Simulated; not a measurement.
# TaHCl (quartet): inputs that go wrong at distance Ta1–Cl2 = 1.865 Å

2 inputs are run for TaHCl (quartet) as typed; the log has to tell whether the result can be used and what must change.

Program: an electronic-structure code, Gaussian basis. Level of theory: the settings change from run to run. These are calculated values, not measurements.

30 further runs of the same task are left out: 7 for a known fault of the program, 1 for a mislabelled method, 16 that didn't finish, 6 set aside as unsound or not needed.

## Step 1: The system

The geometry derives from a PBE0/def2-TZVP stationary point (not a proven minimum). One bond is set to the value named and the two fragments are kept rigid. No spin-orbit coupling is included. Elements past krypton take def2 core potentials.

3 atoms, charge 0, spin multiplicity 4.

Atoms are counted from 1 here; the program's logs count them from 0.

Bond lengths: Ta1–Cl2 1.865 Å, Ta1–H3 1.862 Å. Angles: Cl2–Ta1–H3 180.0°.

## Step 2: Try 1

in.yaml reads:

```yaml
crystal:
  periodic: [false, false, false]
  atoms:
    - {symbol: Ta, position_ang: [0.000000, 0.000000, 0.000833]}
    - {symbol: Cl, position_ang: [0.000000, 0.000000, -1.864167]}
    - {symbol: H, position_ang: [0.000000, 0.000000, 1.863333]}
basis:
  gaussian: {orbitals: def2-SVP, fitting: {mean_field: def2-universal-jkfit}}
magnetization: {spin_polarized: false, initial_magnetization: 3}
correlation: {method: fic_mrcisd_q, electrons: outside_noble_gas, active_space: {window: {electrons: 5, orbitals: 5}, states: [{multiplicity: 4, irrep: 12, weights: [1]}]}}
accuracy: high
```

On the command line:

```console
> dft run in.yaml --threads 1 --pin off --events-out ev --progress --plain --max-ram 2393MiB
```

The log of the run:

```text
Functional definition: HF
  name "HF"
  cite "Fock, Z. Phys. 61, 126 (1930) doi:10.1007/BF01340294"
  parent pbe
  exchange = exact_x
  correlation = 0
373 factors; integrals over basis functions are off by at most 3.2e-1 eV
mean field evaluation 1: about -14044.5682 eV, gradient 9.8e0 eV
mean field evaluation 2: about -14045.4516 eV, gradient 7.1e0 eV
mean field evaluation 4: about -14045.6212 eV, gradient 4.5e-1 eV
mean field evaluation 8: about -14045.0699 eV, gradient 3.4e0 eV
mean field evaluation 16: about -14044.3575 eV, gradient 1.3e0 eV
mean field evaluation 32: about -14045.4516 eV, gradient 7.1e0 eV
mean field -14045.62205730 eV, -516.1670901411 hartree, gradient 1.0e-8 eV, S^2 3.750000; 5 other end points of the search recorded, 0 dependent functions left out
reference -14045.62205730 eV, -516.1670901411 hartree; 17, 14 occupied and 38, 41 virtual orbitals, 373 factors
Error: the irrep 12 is not accepted for these orbitals, which take A1, B1, B2, A2, or 1 to 4
```

Run time: 0.87 s. Hardware: 1 thread of Arm Neoverse V2, shared host.

What is wrong: The run stopped with an error. The symmetry label isn't in the molecule's group. Cure: name an irrep that the log lists.

## Step 3: Try 2

in.yaml reads:

```yaml
crystal:
  periodic: [false, false, false]
  atoms:
    - {symbol: Ta, position_ang: [0.000000, 0.000000, 0.000833]}
    - {symbol: Cl, position_ang: [0.000000, 0.000000, -1.864167]}
    - {symbol: H, position_ang: [0.000000, 0.000000, 1.863333]}
basis:
  gaussian: {orbitals: def2-TZVPP}
magnetization: {spin_polarized: false, initial_magnetization: 3}
correlation: {method: ccsdtq, electrons: all}
```

The command is unchanged.

The log of the run:

```text
Functional definition: HF
  name "HF"
  cite "Fock, Z. Phys. 61, 126 (1930) doi:10.1007/BF01340294"
  parent pbe
  exchange = exact_x
  correlation = 0
1388 factors; integrals over basis functions are off by at most 9.5e-7 eV
mean field evaluation 1: about -14049.5731 eV, gradient 1.2e1 eV
mean field evaluation 2: about -14049.5739 eV, gradient 1.2e1 eV
mean field evaluation 4: about -14050.6230 eV, gradient 1.8e0 eV
mean field evaluation 8: about -14050.6441 eV, gradient 3.6e-3 eV
mean field evaluation 16: about -14050.1281 eV, gradient 4.0e0 eV
mean field evaluation 32: about -14049.4786 eV, gradient 1.3e0 eV
mean field evaluation 64: about -14049.4842 eV, gradient 1.6e0 eV
mean field evaluation 96: about -14047.5717 eV, gradient 1.5e-1 eV
mean field evaluation 128: about -14048.0941 eV, gradient 2.4e-1 eV
mean field evaluation 160: about -14046.7968 eV, gradient 3.0e0 eV
mean field evaluation 192: about -14049.2470 eV, gradient 8.9e0 eV
mean field evaluation 224: about -14047.2418 eV, gradient 3.4e-2 eV
mean field evaluation 256: about -14047.2408 eV, gradient 6.8e-3 eV
mean field -14050.64405189 eV, -516.3516450382 hartree, gradient 1.5e-6 eV, S^2 3.750000; 13 other end points of the search recorded, 0 dependent functions left out
mean field evaluation 288: about -14049.5013 eV, gradient 1.1e1 eV
mean field evaluation 320: about -14049.7059 eV, gradient 2.2e-4 eV
determinant -14050.64405189 eV, -516.3516450382 hartree, with singles and doubles -14069.79100579 eV, -517.0552826161 hartree
determinant -14049.50439400 eV, -516.3097633833 hartree, with singles and doubles -14068.65812848 eV, -517.0136501425 hartree
Error: SIGTERM received: run cancelled behind 331 evaluations of the mean field
```

Wall time 84 s (1 thread of Arm Neoverse V2, shared host).

**Diagnosis.** The run was cut at its time limit. The job is too large for the time given. Cure: a smaller basis or space, or a lower level; a longer limit helps only where the log shows it near its end.

## Step 4: Summary

| try | level | ended | cause | time |
| --- | --- | --- | --- | --- |
| 1 | MRCISD+Q(5,5)/def2-SVP | stopped by an error | the symmetry label isn't in the molecule's group | 0.87 s |
| 2 | CCSDTQ on ROHF/def2-TZVPP | cut at its time limit | the job is too large for the time given | 84 s |

1 stopped by an error, 1 cut at its time limit.
